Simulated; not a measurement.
# MoAuS3: a trial structure relaxed, part 2 of 2

Aim: relax a trial structure of MoAuS3 and see where it ends.

DFT PBE, scalar-relativistic, plane waves, PAW.

## 4. Relaxation on the finer mesh

The end of the coarse run is made exact in the group found at a tolerance of 0.06 Å and reduced to its primitive cell.

The input, input.yaml:

```yaml
crystal:
  lattice:
    - [4.7751385254, 0.0, 0.0]
    - [0.0, 4.7751385254, 0.0]
    - [0.0, 0.0, 4.7751385254]
  atoms:
    - { symbol: Mo, position: [0.0, 0.0, 0.0], spin: 3.96 }
    - { symbol: S, position: [0.0, 0.5, 0.5] }
    - { symbol: S, position: [0.5, 0.0, 0.5] }
    - { symbol: S, position: [0.5, 0.5, 0.0] }
    - { symbol: Au, position: [0.5, 0.5, 0.5] }
basis:
  ecutwfc: 420
kpoints:
  mp_grid: { grid: [8, 8, 8] }
hamiltonian:
  xc: pbe
scf:
  occupations: { method: gaussian, width: 0.1 }
output:
  forces: true
  stress: true
  eigenvalues: true
  populations: true
magnetization:
  spin_polarized: true
relax:
  adjacent_minimum: "off"
  f_tol: 0.01
  max_steps: 80
  cell: { stress_tol: 0.05 }
```

Run with:

```
dft run input.yaml --threads 1 --pin off --max-ram 2048MiB --backend cpu --events-out ev --progress --plain --runs-dir out
```

Standard output (excerpt; [...] marks lines left out):

```text
Warning: RAYON_NUM_THREADS=1 ignored (pool sized by the plan → 1); use --threads N
[...]
Pseudopotentials: kind: paw
Pseudopotential: Mo, paw, valence charge 14, recommended cutoff 420 eV (normal), Mo.paw
Pseudopotential: S, paw, valence charge 6, recommended cutoff 420 eV (normal), S.paw
Pseudopotential: Au, paw, valence charge 19, recommended cutoff 420 eV (normal), Au.paw
Functional definition: PBE
[...]
Crystal: 5 atoms, lattice volume = 108.882 Å³
Basis set: ecut = 420 eV, 2103 PW (Γ), exchange–correlation on 64×64×64 points (8 copies of the dense FFT grid, shifted against one another)
Bands: 33, of which v1, the nominal top of the filled ones, is band 26 counted from 1 (25 counted from 0)
Symmetry: 48 space group operations
Space group: Pm-3m (ITA 221), of the structure as read, at distance tolerance 4.8e-5 Å
[...]
  F+E_penalty+E_count = -20805.96019986 eV   max|allowed force component| = 3.003e-29 eV/Å   (the final SCF, on the basis selected at the relaxed cell)
  cell:  # Å, volume = 109.4918 Å³
    - [4.784029844323519, 1.6049416203226965e-35, 1.6049416203226965e-35]
    - [1.6049416203226965e-35, 4.784029844323519, -4.81482486096809e-35]
    - [-4.81482486096809e-35, -4.81482486096809e-35, 4.784029844323519]
  atoms:
    - { symbol: Mo, position: [1.3129049913500406e-37, -5.0481196917409065e-37, -3.1509719792400974e-37] }
    - { symbol: S, position: [-7.089686953290213e-37, 0.5, 0.5] }
    - { symbol: S, position: [0.5, 1.3851147658742895e-37, 0.5] }
    - { symbol: S, position: [0.5, 0.5, 7.877429948100252e-38] }
    - { symbol: Au, position: [0.5, 0.5, 0.5] }
--- Löwdin populations: 5 sites ---
  site symbol       q [e]    m [muB]
     0     Mo     13.2068     3.9382
     1      S      6.4577    -0.3576
     2      S      6.4577    -0.3576
     3      S      6.4577    -0.3576
     4     Au     18.0878    -0.0285
  spilling = 0.006518 (of n_electrons = 51.000000)
```

Run time: 47 s. Hardware: 1 thread of Arm Neoverse V1, shared host; peak memory 0.51 GiB.

Relaxation path:

| step | E - E(step 1) (eV/cell) | largest force component (eV/Å) | pressure (GPa) | volume (Å³) |
| --- | --- | --- | --- | --- |
| 1 | 0.0000 | 0.0000 | 0.45 | 108.88 |
| 2 | -0.0008 | 0.0000 | 0.04 | 109.49 |
| 3 | -0.0009 | 0.0000 | 0.04 | 109.49 |

Step 1 is the start. Step 3 repeats the geometry before it on a plane-wave basis chosen anew for that cell, so its energy need not be comparable with the rows above.

|  | before | after | change |
| --- | --- | --- | --- |
| a (Å) | 4.775 | 4.784 | +0.2 % |
| b (Å) | 4.775 | 4.784 | +0.2 % |
| c (Å) | 4.775 | 4.784 | +0.2 % |
| volume (Å³/atom) | 21.78 | 21.90 | +0.6 % |
| shortest distance (Å) | 2.388 | 2.392 | +0.2 % |
| space group (0.01 Å) | Pm-3m | Pm-3m | same |

Forces and stress were held to the start's 48 operations: a distortion of lower symmetry was not tested.

Per atom:

| atom | moment in the atom's sphere (μB) | Löwdin electrons |
| --- | --- | --- |
| Mo1 | 3.53 | 13.21 |
| S2 | -0.24 | 6.46 |
| S3 | -0.24 | 6.46 |
| S4 | -0.24 | 6.46 |
| Au5 | -0.04 | 18.09 |

The Löwdin counts miss 0.33 of the 51 electrons, which the atomic orbitals do not span, so they are no charges.

## 5. Changed: mp_grid.shift [0.5, 0.5, 0.5], preconditioner local_kerker

input.yaml: that of step 4 with these lines changed.

```diff
@@ -14,3 +14,3 @@
 kpoints:
-  mp_grid: { grid: [8, 8, 8] }
+  mp_grid: { grid: [8, 8, 8], shift: [0.5, 0.5, 0.5] }
 hamiltonian:
@@ -19,7 +19,7 @@
   occupations: { method: gaussian, width: 0.1 }
+  mixing: { preconditioner: local_kerker }
 output:
   forces: true
+  eigenvalues: true
   stress: true
-  eigenvalues: true
-  populations: true
 magnetization:
```

Run with:

```
dft run input.yaml --threads 1 --pin off --max-ram 2048MiB --backend cpu --events-out ev --progress --plain --runs-dir out
```

Standard output:

```text
Warning: RAYON_NUM_THREADS=1 ignored (pool sized by the plan → 1); use --threads N
Engine: dft, aarch64-unknown-linux-gnu
Pseudopotentials: kind: paw
Pseudopotential: Mo, paw, valence charge 14, recommended cutoff 420 eV (normal), Mo.paw
Pseudopotential: S, paw, valence charge 6, recommended cutoff 420 eV (normal), S.paw
Pseudopotential: Au, paw, valence charge 19, recommended cutoff 420 eV (normal), Au.paw
Functional definition: PBE
  parameter kappa = 0.804
  parameter beta = 0.06672455060314922
  exchange = pbe_x(kappa = kappa, mu = beta*pi^2/3)
  correlation = pbe_c(beta = beta)
Crystal: 5 atoms, lattice volume = 108.882 Å³
Basis set: ecut = 420 eV, 2103 PW (Γ), exchange–correlation on 64×64×64 points (8 copies of the dense FFT grid, shifted against one another)
Bands: 33, of which v1, the nominal top of the filled ones, is band 26 counted from 1 (25 counted from 0)
Symmetry: 48 space group operations
Space group: Pm-3m (ITA 221), of the structure as read, at distance tolerance 4.8e-5 Å
Magnetic group: BNS 221.92 (UNI 1594), of the structure as read, at distance tolerance 4.8e-5 Å
k-points: 20 of 512
Non-local potential: Mo, projectors of the file, l = 0: 3, l = 1: 2, l = 2: 2, l = 3: 1
Non-local potential: S, projectors of the file, l = 0: 2, l = 1: 2, l = 2: 2
Non-local potential: Au, projectors of the file, l = 0: 3, l = 1: 2, l = 2: 2, l = 3: 1
PAW form: soft (Blöchl's): semilocal exchange-correlation on the pseudo side does not see the compensation charge
PAW one-centre angular grid: Mo, 590 points (default); XC on 64 Gauss nodes
PAW one-centre angular grid: S, 110 points (default); XC on 64 Gauss nodes
PAW one-centre angular grid: Au, 590 points (default); XC on 64 Gauss nodes
Initial density: superposition of atomic densities (chi_scale 0.1, normalization cell)
Starting moments: Σ|m| = 3.96 μB on 1 of 5 sites
Initial wavefunctions: pseudopotential atomic-orbital guess
Functional: x = pbe(κ = 0.804, μ = 0.2195149727645171), c = pbe(β = 0.06672455060314922)
spin=Collinear: local-Kerker preconditioning applied to the charge; magnetization (m = ρ↑ − ρ↓) channel mixes plain (no charge-response kernel on spin).
SCF iter   1: F=—  HF=-20808.526947 eV  |F-HF|=—  |Δ(HF+E_count)|=         —  Δρ=4.34e-2 (↑4.34e-2 ↓4.34e-2)  dr2=1.47e1  dr2_m=1.70e-2  M=3.541 μB ∫|m|=3.951 μB  β_m=0.30  ethr=3.10e-3  ⟨swp⟩=5.8  Hψ=5252  notcnv=0
Mixer restart at iter 1: flushing history
SCF iter   2: F=—  HF=-20806.524521 eV  |F-HF|=—  |Δ(HF+E_count)|=    2.00e0  Δρ=2.23e-2 (↑1.99e-2 ↓2.23e-2)  dr2=3.85e0  dr2_m=1.72e-2  M=3.310 μB ∫|m|=4.036 μB  β_m=0.43  ethr=3.10e-3  ⟨swp⟩=2.9  Hψ=2543  notcnv=0  defer=45
SCF iter   3: F=—  HF=-20805.887029 eV  |F-HF|=—  |Δ(HF+E_count)|=   6.37e-1  Δρ=8.22e-3 (↑6.94e-3 ↓8.22e-3)  dr2=1.89e-1  dr2_m=2.15e-2  M=3.025 μB ∫|m|=4.362 μB  β_m=0.57  ethr=3.10e-3  ⟨swp⟩=2.7  Hψ=2343  notcnv=0  defer=47
SCF iter   4: F=—  HF=-20805.881073 eV  |F-HF|=—  |Δ(HF+E_count)|=         —  Δρ=6.35e-3 (↑6.35e-3 ↓4.01e-3)  dr2=2.33e-2  dr2_m=2.20e-2  M=2.957 μB ∫|m|=4.781 μB  β_m=0.57  ethr=3.71e-4  ⟨swp⟩=2.3  Hψ=2050  notcnv=0  defer=47
Mixer restart at iter 4: flushing history
SCF iter   5: F=—  HF=-20805.911918 eV  |F-HF|=—  |Δ(HF+E_count)|=   3.08e-2  Δρ=4.05e-3 (↑4.05e-3 ↓1.94e-3)  dr2=1.56e-2  dr2_m=7.52e-3  M=2.928 μB ∫|m|=4.875 μB  β_m=0.78  ethr=4.58e-5  ⟨swp⟩=2.2  Hψ=1896  notcnv=0  defer=47
SCF iter   6: F=—  HF=-20805.925367 eV  |F-HF|=—  |Δ(HF+E_count)|=   1.34e-2  Δρ=8.36e-4 (↑8.36e-4 ↓5.61e-4)  dr2=1.18e-3  dr2_m=2.77e-4  M=2.883 μB ∫|m|=4.968 μB  β_m=0.88  ethr=3.06e-5  ⟨swp⟩=2.0  Hψ=2369  notcnv=0  defer=47
SCF iter   7: F=—  HF=-20805.925992 eV  |F-HF|=—  |Δ(HF+E_count)|=   6.25e-4  Δρ=2.95e-4 (↑2.95e-4 ↓2.52e-4)  dr2=3.33e-4  dr2_m=3.42e-5  M=2.875 μB ∫|m|=4.956 μB  β_m=0.94  ethr=2.30e-6  ⟨swp⟩=2.2  Hψ=2132  notcnv=0  defer=47
SCF iter   8: F=—  HF=-20805.926076 eV  |F-HF|=—  |Δ(HF+E_count)|=   8.44e-5  Δρ=9.39e-5 (↑9.08e-5 ↓9.39e-5)  dr2=4.19e-5  dr2_m=1.41e-6  M=2.880 μB ∫|m|=4.958 μB  β_m=0.90  ethr=6.53e-7  ⟨swp⟩=2.2  Hψ=2046  notcnv=0  defer=47
SCF iter   9: F=—  HF=-20805.926248 eV  |F-HF|=—  |Δ(HF+E_count)|=   1.72e-4  Δρ=1.96e-5 (↑1.96e-5 ↓1.93e-5)  dr2=1.59e-6  dr2_m=8.02e-8  M=2.879 μB ∫|m|=4.960 μB  β_m=0.95  ethr=8.21e-8  ⟨swp⟩=2.3  Hψ=2286  notcnv=0  defer=47
SCF iter  10: F=—  HF=-20805.926248 eV  |F-HF|=—  |Δ(HF+E_count)|=   1.28e-7  Δρ=4.54e-6 (↑4.54e-6 ↓2.77e-6)  dr2=7.05e-8  dr2_m=6.43e-9  M=2.880 μB ∫|m|=4.961 μB  β_m=0.97  ethr=3.12e-9  ⟨swp⟩=2.1  Hψ=2060  notcnv=0  defer=47
SCF iter  11: F=-20805.926248 eV  HF=-20805.926248 eV  |F-HF|=9.27e-9  |Δ(HF+E_count)|=   1.15e-8  Δρ=1.36e-6 (↑1.36e-6 ↓8.22e-7)  dr2=1.01e-8  dr2_m=3.22e-10  M=2.879 μB ∫|m|=4.961 μB  ethr=1.38e-10  ⟨swp⟩=5.7  Hψ=5126  notcnv=0
SCF 1 converged in 11 iterations: F = -20805.926248 eV  dr2 = 1.01e-8
relax step   1: F+E_penalty+E_count = -20805.92624823 eV  Δ(F+E_penalty+E_count) = +0.000e0 eV  max|allowed force component| = 6.958e-29 eV/Å  Δτ_max = 0.0000 Å  P = +0.560 GPa  Ω = 108.882 Å³  (11 SCF iters, dr2 threshold 1.00e-7 eV, accepted)
Crystal: 5 atoms, lattice volume = 109.648 Å³
Initial density: handed on by an earlier stage of this run
Starting moments: Σ|m| = 3.96 μB on 1 of 5 sites; this step starts from the density that it was given
Initial wavefunctions: those handed on with the density
spin=Collinear: local-Kerker preconditioning applied to the charge; magnetization (m = ρ↑ − ρ↓) channel mixes plain (no charge-response kernel on spin).
iter 1 solved again at ethr=8.62e-7 eV; its pass at ethr=3.10e-3 eV (dr2=4.40e-4 eV) is discarded
SCF iter   1: F=—  HF=-20805.927502 eV  |F-HF|=—  |Δ(HF+E_count)|=         —  Δρ=5.03e-4 (↑5.03e-4 ↓4.50e-4)  dr2=7.25e-4  dr2_m=1.52e-4  M=2.868 μB ∫|m|=4.996 μB  β_m=0.65  ethr=8.62e-7  ⟨swp⟩=2.2  Hψ=6032  notcnv=0
eigensolver tolerance schedule calibrated: the retry pair's looser diagonalisation under-reported the residual by θ = 0.39 (0.11/decade); ethr = c·dr2/N_el runs at the constant in force after the calibration composes with the one it found (an armed cap, an earlier calibration), c = 8.2e-2
SCF iter   2: F=—  HF=-20805.927569 eV  |F-HF|=—  |Δ(HF+E_count)|=   6.71e-5  Δρ=2.16e-4 (↑2.16e-4 ↓1.57e-4)  dr2=5.02e-5  dr2_m=2.37e-5  M=2.873 μB ∫|m|=4.994 μB  β_m=0.54  ethr=8.62e-7  ⟨swp⟩=2.0  Hψ=1859  notcnv=0
SCF iter   3: F=—  HF=-20805.927581 eV  |F-HF|=—  |Δ(HF+E_count)|=   1.12e-5  Δρ=1.01e-4 (↑1.01e-4 ↓6.12e-5)  dr2=1.92e-5  dr2_m=3.92e-6  M=2.874 μB ∫|m|=4.994 μB  β_m=0.75  ethr=8.04e-8  ⟨swp⟩=2.5  Hψ=2087  notcnv=0
SCF iter   4: F=—  HF=-20805.927584 eV  |F-HF|=—  |Δ(HF+E_count)|=   3.62e-6  Δρ=2.36e-5 (↑2.15e-5 ↓2.36e-5)  dr2=5.16e-6  dr2_m=5.11e-8  M=2.875 μB ∫|m|=4.994 μB  β_m=0.87  ethr=3.07e-8  ⟨swp⟩=2.0  Hψ=2345  notcnv=0
SCF iter   5: F=—  HF=-20805.927582 eV  |F-HF|=—  |Δ(HF+E_count)|=   1.78e-6  Δρ=1.33e-5 (↑1.33e-5 ↓8.65e-6)  dr2=6.43e-7  dr2_m=3.40e-8  M=2.874 μB ∫|m|=4.993 μB  β_m=0.91  ethr=8.26e-9  ⟨swp⟩=2.3  Hψ=1959  notcnv=0
SCF iter   6: F=—  HF=-20805.927583 eV  |F-HF|=—  |Δ(HF+E_count)|=   9.66e-7  Δρ=7.18e-6 (↑7.18e-6 ↓2.03e-6)  dr2=2.34e-7  dr2_m=8.94e-9  M=2.874 μB ∫|m|=4.993 μB  β_m=0.95  ethr=1.03e-9  ⟨swp⟩=2.2  Hψ=2105  notcnv=0
SCF iter   7: F=-20805.927583 eV  HF=-20805.927584 eV  |F-HF|=3.47e-7  |Δ(HF+E_count)|=   3.01e-7  Δρ=8.44e-6 (↑8.44e-6 ↓2.30e-6)  dr2=3.74e-7  dr2_m=1.14e-8  M=2.874 μB ∫|m|=4.993 μB  ethr=3.74e-10  ⟨swp⟩=2.0  Hψ=4111  notcnv=0
SCF 2 converged in 7 iterations: F = -20805.927583 eV  dr2 = 3.74e-7
relax step   2: F+E_penalty+E_count = -20805.92758333 eV  Δ(F+E_penalty+E_count) = -1.335e-3 eV  max|allowed force component| = 1.070e-29 eV/Å  Δτ_max = 0.0000 Å  P = +0.048 GPa  Ω = 109.648 Å³  energy of the carried Pulay correction = -1.092e-4 eV  (7 SCF iters, dr2 threshold 5.00e-7 eV, accepted)
Initial wavefunctions: pseudopotential atomic-orbital guess (no wavefunctions were taken with the density)
spin=Collinear: local-Kerker preconditioning applied to the charge; magnetization (m = ρ↑ − ρ↓) channel mixes plain (no charge-response kernel on spin).
iter 1 solved again at ethr=1.12e-7 eV; its pass at ethr=3.10e-3 eV (dr2=5.71e-5 eV) is discarded
SCF iter   1: F=—  HF=-20805.927692 eV  |F-HF|=—  |Δ(HF+E_count)|=         —  Δρ=5.32e-6 (↑4.75e-6 ↓5.32e-6)  dr2=3.16e-8  dr2_m=2.30e-9  M=2.874 μB ∫|m|=4.993 μB  β_m=0.65  ethr=1.12e-7  ⟨swp⟩=3.0  Hψ=8951  notcnv=0
SCF iter   2: F=—  HF=-20805.927686 eV  |F-HF|=—  |Δ(HF+E_count)|=   5.40e-6  Δρ=2.04e-6 (↑1.93e-6 ↓2.04e-6)  dr2=1.20e-8  dr2_m=3.47e-10  M=2.874 μB ∫|m|=4.993 μB  β_m=0.65  ethr=6.20e-11  ⟨swp⟩=2.3  Hψ=2376  notcnv=0
SCF iter   3: F=—  HF=-20805.927686 eV  |F-HF|=—  |Δ(HF+E_count)|=   3.23e-9  Δρ=5.24e-7 (↑5.24e-7 ↓4.59e-7)  dr2=2.50e-9  dr2_m=3.19e-11  M=2.874 μB ∫|m|=4.993 μB  β_m=0.82  ethr=2.35e-11  ⟨swp⟩=2.5  Hψ=2354  notcnv=0
SCF iter   4: F=—  HF=-20805.927686 eV  |F-HF|=—  |Δ(HF+E_count)|=   1.50e-9  Δρ=3.39e-7 (↑3.39e-7 ↓1.80e-7)  dr2=1.90e-10  dr2_m=3.09e-11  M=2.874 μB ∫|m|=4.993 μB  β_m=0.78  ethr=4.91e-12  ⟨swp⟩=2.0  Hψ=1718  notcnv=0
SCF iter   5: F=—  HF=-20805.927686 eV  |F-HF|=—  |Δ(HF+E_count)|=  6.62e-10  Δρ=2.40e-7 (↑2.40e-7 ↓6.06e-8)  dr2=1.87e-10  dr2_m=1.25e-11  M=2.874 μB ∫|m|=4.993 μB  β_m=0.89  ethr=1.00e-12  ⟨swp⟩=2.5  Hψ=2220  notcnv=0
SCF iter   6: F=—  HF=-20805.927686 eV  |F-HF|=—  |Δ(HF+E_count)|=  3.53e-10  Δρ=4.46e-8 (↑4.46e-8 ↓2.46e-8)  dr2=9.01e-12  dr2_m=3.01e-13  M=2.874 μB ∫|m|=4.993 μB  β_m=0.93  ethr=1.00e-12  ⟨swp⟩=2.2  Hψ=1943  notcnv=0
SCF iter   7: F=-20805.927686 eV  HF=-20805.927686 eV  |F-HF|=0.00e0  |Δ(HF+E_count)|=  3.64e-12  Δρ=4.23e-8 (↑4.23e-8 ↓1.27e-8)  dr2=8.77e-12  dr2_m=3.10e-13  M=2.874 μB ∫|m|=4.993 μB  ethr=1.00e-12  ⟨swp⟩=2.5  Hψ=3662  notcnv=0
SCF 3 converged in 7 iterations: F = -20805.927686 eV  dr2 = 8.77e-12
relax step   3: F+E_penalty+E_count = -20805.92768615 eV  Δ(F+E_penalty+E_count) = -1.028e-4 eV  max|allowed force component| = 1.362e-29 eV/Å  Δτ_max = 0.0000 Å  P = +0.048 GPa  Ω = 109.648 Å³  stress off target by 4.76e-2 GPa  SCF on the basis re-selected at this cell (its energy is not comparable with the rows above)  (7 SCF iters)
basis re-selected at this cell: Δ(F+E_penalty+E_count) = -1.028e-4 eV, ΔP = -0.001 GPa vs the last step (what re-selecting the basis moved, of the pressure what is left beyond the Pulay correction that the steps carried, after the strain that the cell walked since its last selection, with what the two solves' SCF thresholds leave and, on support functions, any second-order correction that the steps lacked; it is no measure of the basis error at this ecutwfc). This SCF's stress stands 4.76e-2 GPa from its target on what of the cell is left free (relax.cell.stress_tol is 5.00e-2 GPa) and its largest allowed force component is 1.36e-29 eV/Å (relax.f_tol is 1.00e-2 eV/Å): within both
SCF converged after 7 iterations
Magnetization: 2.8745 μB (26.9372 up, 24.0628 down)
Absolute magnetization: 4.9914 μB (∫|ρ↑−ρ↓|, with the PAW one-centre terms)
Spin contamination: 0.7892 ħ² per cell (⟨S²⟩ above its minimum at these occupations)
Per-site moments (μB) at R_I (Å): [(3.5402755706397606, 1.3960781662081647), (-0.24756984603658888, 0.9871763383922733), (-0.24756984603658871, 0.9871763383922733), (-0.24756984603658957, 0.9871763383922733), (-0.038676886872345474, 0.9871763383922733)]
Free energy (F): -20805.927686 eV
Harris-Foulkes:  -20805.927686 eV  (|F-HF|=0.00e0)
Internal energy: -20805.908531 eV  (E = F + TS)
E sigma→0 (E₀):  -20805.918109 eV
Entropy (-TS):   -0.019155 eV (-3.831 meV/atom)
Fermi energy:    8.892322 eV
--- Per-component energies (eV) ---
  E_band       = -612.590007
  E_kinetic    = 1356.539171
  E_local      = -4711.217142  (includes V_loc(G=0)·N_el)
  E_nonlocal   = 307.884352
  E_hartree    = 1856.500981
  E_xc         = -696.523789
  E_vxc        = -758.063939  (∫ρ·V_xc dr)
  E_paw        = -14709.491387  (= ΣΔE_a)
  E_vpaw       = -520.735845  (= ΣTr[D̂ρ^β])
  E_aug_tail   = 0.001434  (compensation charges beyond the density's cutoff)
  E_ewald      = -4209.602151
  E_smearing   = -0.019155  (= −TS)
  E_closure    = 0.000000  (closes the sum)
  Σ components = -20805.927686   (vs F -20805.927686, Δ=0.00e0)
--- Forces (eV/Å), atoms counted from 1 ---
  atom   1  Mo    -0.00000000    -0.00000000     0.00000000
  atom   2  S      0.00000000     0.00000000     0.00000000
  atom   3  S      0.00000000    -0.00000000     0.00000000
  atom   4  S     -0.00000000    -0.00000000    -0.00000000
  atom   5  Au     0.00000000     0.00000000     0.00000000
  max |Σ_I F_I| component: 1.60e-29 eV/Å
--- Stress (GPa, compression-positive) ---
        0.047599       0.000000       0.000000
        0.000000       0.047599      -0.000000
        0.000000      -0.000000       0.047599
  P = ⅓ Tr σ = 0.0476 GPa (0.476 kbar)
--- Band table (eV; the first three rows and the last of 40) ---
  k-point 0 ↑: bands = ["-97.5472", "-53.2409", "-48.9912", "-48.9912", "-48.9912", "-27.4000", "-27.4000", "-27.4000", "-4.9532", "-3.3689", "-3.3689", "3.7789", "3.8073", "3.8073", "4.0963", "4.0963", "4.3086", "5.5486", "5.5486", "7.2429", "7.2429", "7.5817", "7.6479", "7.6479", "7.7759", "7.9243", "8.1701", "8.1701", "8.2332", "8.2332", "8.7424", "11.4931", "16.0325"]
  k-point 1 ↑: bands = ["-97.5472", "-53.2409", "-48.9913", "-48.9912", "-48.9912", "-27.4003", "-27.4000", "-27.4000", "-4.8328", "-3.3608", "-3.3594", "3.0621", "3.6413", "3.6457", "3.8114", "4.1833", "4.3914", "5.5914", "6.0214", "6.8057", "7.1535", "7.2482", "7.4023", "7.6610", "7.9498", "8.0521", "8.3525", "8.3960", "8.4927", "8.6727", "9.4245", "12.3571", "15.2278"]
  k-point 2 ↑: bands = ["-97.5472", "-53.2409", "-48.9914", "-48.9912", "-48.9912", "-27.4008", "-27.4000", "-27.4000", "-4.6422", "-3.3569", "-3.3459", "2.1577", "3.4784", "3.4924", "3.8139", "4.2349", "4.4867", "5.6377", "5.9193", "6.4359", "6.9910", "7.3133", "7.3315", "7.6960", "8.0636", "8.0740", "8.4000", "8.7601", "8.8470", "9.0370", "10.5567", "13.7402", "14.1692"]
  k-point 19 ↓: bands = ["-97.5729", "-51.0103", "-49.0219", "-49.0219", "-49.0219", "-24.9162", "-24.9162", "-24.9162", "-3.6717", "-3.5789", "-3.5789", "1.0888", "1.7223", "1.7223", "2.7418", "2.7543", "2.7543", "6.7734", "6.8229", "6.8229", "8.4848", "8.4848", "8.6065", "10.3525", "10.4354", "10.4354", "10.6895", "10.6964", "10.6964", "11.8548", "11.8548", "14.9713", "15.4667"]
--- Relaxed structure (2 steps of the walk, 2 accepted, 1 SCFs on fresh bases) ---
  F+E_penalty+E_count = -20805.92768615 eV   max|allowed force component| = 1.362e-29 eV/Å   (the final SCF, on the basis selected at the relaxed cell)
  cell:  # Å, volume = 109.6484 Å³
    - [4.786309519477689, 1.925929944387236e-34, 0.0]
    - [1.925929944387236e-34, 4.786309519477689, 4.81482486096809e-35]
    - [-1.925929944387236e-34, 4.81482486096809e-35, 4.786309519477689]
  atoms:
    - { symbol: Mo, position: [4.259063791939532e-36, -1.0299739657141068e-36, -2.1006479861600649e-38] }
    - { symbol: S, position: [-1.675266768962653e-36, 0.5, 0.5] }
    - { symbol: S, position: [0.5, 2.698019757224336e-37, 0.5] }
    - { symbol: S, position: [0.5, 0.5, -2.1006479861600716e-38] }
    - { symbol: Au, position: [0.5, 0.5, 0.5] }
```

Wall time 27 s (1 thread of Arm Neoverse V1, shared host); peak memory 0.44 GiB.

| run | ending | energy change | pressure (GPa) | gap (eV) | abs. moment (μB) | force (eV/Å) | cycles | time |
| --- | --- | --- | --- | --- | --- | --- | --- | --- |
| step 4 | converged | 0 | 0.0 | 0.00 | 4.96 | 0.00 | - | 47 s |
| variant | converged | +6.5 meV/atom | 0.0 | 0.00 | 4.99 | 0.00 | - | 27 s |

Changing the k-point mesh and mixing moves the energy by +6.5 meV/atom, and the final volume goes from 109.49 to 109.65 Å³. The energy is not variational in the mesh, so the sign tells nothing. Of the settings changed, the mesh is the one that moves energies this far. Cost: 27 s against 47 s.

## 6. What came out

What follows sums up all 2 parts. Changes of volume or cell count from the first structure of part 1.

```
                              quantity                                                                      value
symmetry at the end (tolerance 0.05 Å)                                                space group Pm-3m (No. 221)
                     conventional cell  a = 4.784 Å, b = 4.784 Å, c = 4.784 Å, α = 90.00°, β = 90.00°, γ = 90.00°
                                volume                                                              21.90 Å³/atom
              energy over the elements                                                              +1.12 eV/atom
                       gap on the mesh                                                               none (metal)
                          total moment                                                               2.88 μB/cell
```

**Reading.** The space group Pm-3m (No. 221) is kept, and the volume per atom shrinks by 21.1 % from the first guess. The formation energy is positive, so the separate elements lie lower. No finished test with a distortion of lower symmetry is shown, so the end may be a saddle point. The runs treat Au without spin-orbit coupling. Other magnetic orders were not searched.
